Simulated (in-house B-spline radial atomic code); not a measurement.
# Tl: levels and lines of the valence electron

How much does correlation with the core [Xe] 4f14 5d10 6s2 bind the valence electron of Tl, and what spectrum follows?

Method: frozen-core Dirac-Hartree-Fock, second-order and screened correlation potential (Brueckner orbitals), static RPA core polarisation, Breit and QED for the lowest s, p, d states, no-pair Dirac-Coulomb. Code: an in-house B-spline radial atomic code, version 1.

**The experiment to reproduce.**

NIST Atomic Spectra Database, ionization energies reports: ionisation energy of Tl 6.10829 eV.

How close the calculation comes is told below.

## (1) What is computed

| Quantity | Value |
| --- | --- |
| element | thallium (Z = 81) |
| charge | 0 |
| core | [Xe] 4f14 5d10 6s2 |
| nucleus | mass number 205, rms radius 5.476 fm |

## (2) The run, and its states

Input settings, with the grid that the program derived:

```ini
basis_form = 2
Z = 81
core_configuration = [Xe] 4f14 5d10 6s2
rms_radius = 5.4759
mass_number = 205
speed_of_light = 137.035999084
box_radius = 166.387
lmax = 6
intervals = 72
virtual_cutoff = 13122.0
```

Command:

```bash
$ python run_mb.py task.json out
```

From the run's result record (rounded, not every field):

```text
{
  "status": "converged",
  "core_hf_energy [hartree]": -20274.6609762,
  "lowest_core_excitation [hartree]": 0.185141,
  "core_polarisability [au]": 24.0953,
  "core_quadrupole_polarisability [au]": 107.995,
  "states": [
    {"name": "7s1/2", "dhf": -0.09617973, "second_order": -0.009139326, "tail": -0.0001208, "brueckner2": -0.1065109, "screened": -0.1038361, "overlap": 0.9958, "breit": 4.7358e-05, "qed": 7.0651e-05, "r": 7.63025, "edge": 3.2e-15},
    {"name": "8s1/2", "dhf": -0.04574464, "second_order": -0.002723147, "tail": -3.988e-05, "brueckner2": -0.04865232, "screened": -0.04797224, "overlap": 0.9924, "breit": 1.5691e-05, "qed": 2.3399e-05, "r": 15.9154, "edge": 2.8e-14},
    {"name": "6p1/2", "dhf": -0.1996749, "second_order": -0.03440235, "tail": -0.001318, "brueckner2": -0.2350873, "screened": -0.2335768, "overlap": 0.9974, "breit": 0.00056086, "qed": -0.0001857, "r": 3.39293, "edge": 8.4e-16},
    {"name": "7p1/2", "dhf": -0.0650468, "second_order": -0.004554321, "tail": -0.0001284, "brueckner2": -0.06989616, "screened": -0.06924203, "overlap": 0.9936, "breit": 6.6685e-05, "qed": -8.8412e-06, "r": 10.3194, "edge": 1.3e-16},
    {"name": "6p3/2", "dhf": -0.1669262, "second_order": -0.03009113, "tail": -0.000914, "brueckner2": -0.198303, "screened": -0.1955955, "overlap": 0.9965, "breit": 0.00011352, "qed": -0.00014251, "r": 3.85226, "edge": 7.6e-17},
    {"name": "7p3/2", "dhf": -0.06085805, "second_order": -0.004267639, "tail": -0.000117, "brueckner2": -0.0652166, "screened": -0.06464313, "overlap": 0.9929, "breit": 2.2114e-05, "qed": -8.9301e-06, "r": 11.0796, "edge": 7.1e-16},
    {"name": "6d3/2", "dhf": -0.05566914, "second_order": -0.004340877, "tail": -4.148e-05, "brueckner2": -0.06118852, "screened": -0.06070978, "overlap": 0.9885, "breit": -7.4252e-07, "qed": -7.5319e-06, "r": 9.34361, "edge": 1.4e-16},
    {"name": "6d5/2", "dhf": -0.05543766, "second_order": -0.004171884, "tail": -3.963e-05, "brueckner2": -0.0606923, "screened": -0.06001336, "overlap": 0.9905, "breit": -4.4664e-06, "qed": -6.6249e-06, "r": 9.51828, "edge": 1.3e-15}
  ]
}
```

It took 6.9 min on 1 thread, shared host.

Fields of a state (hartree, bohr): dhf, the second-order shift, its tail beyond lmax, Brueckner energies at second order and screened, overlap with the DHF orbital, Breit and QED shifts, mean radii, and edge, the weight near the box wall.

13 further states of the record are not shown: above the first core excitation the self-energy has poles, and states at the box wall or far from their DHF orbital are unsound.

## (3) The levels

Removal energies in cm⁻¹; the shifts add to the DHF value.

```
state    DHF  Brueckner, 2nd order  screened  Breit + QED  final  quantum defect  tabulated  final − tabulated
6p1/2  43824                  8061      7730          -82  51471           4.540      49267               2204
6p3/2  36636                  7087      6493            6  43135           4.405      41474               1661
7s1/2  21109                  2294      1707          -26  22790           4.806      22789                  1
7p1/2  14276                  1092       949          -13  15212           4.314      15107                106
7p3/2  13357                   982       856           -3  14210           4.221      14106                105
6d3/2  12218                  1220      1115            2  13335           3.131      13149                186
6d5/2  12167                  1162      1013            2  13183           3.115      13067                116
8s1/2  10040                   647       498           -9  10529           4.772      10521                  8
```

Fine-structure intervals (cm⁻¹):

```
doublet    DHF  final (correlation, and Breit and QED where computed)
     6p   7188                                                   8336
     7p  919.3                                                   1002
     6d  50.81                                                  152.6
```

## (4) Transitions

In the record:

```text
{
  "matrix_elements": [
    [1, "6p1/2", "7s1/2", -2.0486, -1.8501, -1.628],
    [1, "6p1/2", "8s1/2", -0.64312, -0.54394, -0.47389],
    [1, "7p1/2", "7s1/2", 6.6178, 6.3958, 6.0208],
    [1, "7p1/2", "8s1/2", -6.4884, -6.4915, -6.1252],
    [1, "6p3/2", "7s1/2", 3.9655, 3.6029, 3.1503],
    [1, "6p3/2", "8s1/2", 0.97788, 0.80385, 0.72313],
    [1, "7p3/2", "7s1/2", -8.7941, -8.5616, -8.1144],
    [1, "7p3/2", "8s1/2", 11.052, 11.01, 10.4],
    [1, "6d3/2", "6p1/2", -2.7215, -2.4166, -2.3372],
    [1, "6d3/2", "7p1/2", 11.984, 11.728, 10.573],
    [1, "6d3/2", "6p3/2", 1.6334, 1.474, 1.3838],
    [1, "6d3/2", "7p3/2", -5.395, -5.3068, -4.7625],
    [1, "6d5/2", "6p3/2", -4.8402, -4.3692, -4.0553],
    [1, "6d5/2", "7p3/2", 16.296, 16.03, 14.546],
    [2, "6p1/2", "6p3/2", 15.295, 15.461, 13.57],
    [2, "6p1/2", "7p3/2", -7.1781, -7.1429, -5.9764],
    [2, "7p1/2", "6p3/2", -15.876, -15.823, -12.91],
    [2, "7p1/2", "7p3/2", 127.75, 127.65, 113.84],
    [2, "7p3/2", "6p3/2", 13.064, 13.008, 10.554],
    [2, "6d3/2", "7s1/2", 76.9, 76.684, 66.414],
    [2, "6d3/2", "8s1/2", -119.41, -119.48, -95.972],
    [2, "6d3/2", "6d5/2", 73.956, 73.858, 59.944],
    [2, "6d5/2", "7s1/2", -94.463, -94.203, -82.073],
    [2, "6d5/2", "8s1/2", 148.44, 148.52, 122.31]
  ]
}
```

Each row: multipole K, the two states, and the reduced element at DHF, with RPA, and with Brueckner orbitals and RPA (atomic units); rows between the states shown.

Electric-dipole lines from the final energies and elements:

```
upper  lower  wavelength (nm)  rate (1/s)  oscillator strength
7s1/2  6p1/2           348.66    6.33e+07                0.115
6d3/2  6p1/2           262.22    1.53e+08                0.316
8s1/2  6p1/2           244.25    1.56e+07               0.0140
7s1/2  6p3/2           491.52    8.47e+07                0.153
6d3/2  6p3/2           335.57    2.57e+07               0.0433
6d5/2  6p3/2           333.86    1.49e+08                0.374
8s1/2  6p3/2           306.69    1.84e+07               0.0129
7p1/2  7s1/2           1319.7    1.60e+07                0.417
7p3/2  7s1/2           1165.5    2.11e+07                0.858
6d3/2  7p1/2           5327.1    3.75e+05                0.319
8s1/2  7p1/2           2135.2    3.90e+06                0.267
6d3/2  7p3/2            11427    7.70e+03               0.0151
6d5/2  7p3/2           9729.8    7.76e+04                0.165
8s1/2  7p3/2           2716.3    5.47e+06                0.302
```

## (5) Hyperfine structure

From the fields A (MHz per unit nuclear g-factor, uniformly magnetised nucleus), B (MHz per barn) and alpha0 of the same record; at low charge the constants of p3/2, d and f states are rough, down to the sign:

```
state  A, DHF  A, RPA  A, Brueckner + RPA  B, final  α0 (bohr³)
6p1/2    5357    6654                7386         -       45.02
6p3/2   397.4  -612.3              -531.6      1245       73.69
7s1/2    2320    3260                4169         -       912.7
7p1/2   597.1   616.4               654.2         -           -
7p3/2   57.35   34.85               67.33       160           -
6d3/2   6.320   40.50               75.94      29.8       -1854
6d5/2   2.643  -26.41              -43.11      37.3       -3737
8s1/2   778.8    1077                1297         -           -
```

## (6) Outcome

```
                                                                                   quantity                                                                                             value
                                                   lowest one-electron state over this core                                                                                             6p1/2
                                                                         its removal energy                                                                         6.3816 eV (DHF 5.4334 eV)
                                                                    next one-electron state                                                                                 6p3/2 at 1.034 eV
strongest of the lines computed from the lowest state (states outside the list are missing)                                                                        6d3/2, 262.2 nm, f = 0.316
                                                         polarisability of the lowest state                                                                                       45.02 bohr³
                                                                        core polarisability                                                                                       24.10 bohr³
                                                                 measured ionisation energy                                     6.1083 eV (NIST Atomic Spectra Database, ionization energies)
                                                                 recommended polarisability  50.00 ± 2 bohr³ (Schwerdtfeger and Nagle, table of static dipole polarizabilities (2023 update))
```

**Reading.** Correlation with the core binds 6p1/2 more tightly by 18 % of its DHF energy; screening changes the second-order Brueckner shift by -4.3 %. The quantum defects of the lowest states are s 4.81, p 4.54, d 3.13: they fall with l, as the electron reaches less into the core. Core polarisation and Brueckner orbitals change the element of the strongest line by -14 %. Against 8 tabulated removal energies the mean error is 7.4 % at DHF and 1.5 % at the final rung. The outer s² shell is a soft core at so low a charge, so these levels are rough, and the hyperfine constants rougher still.
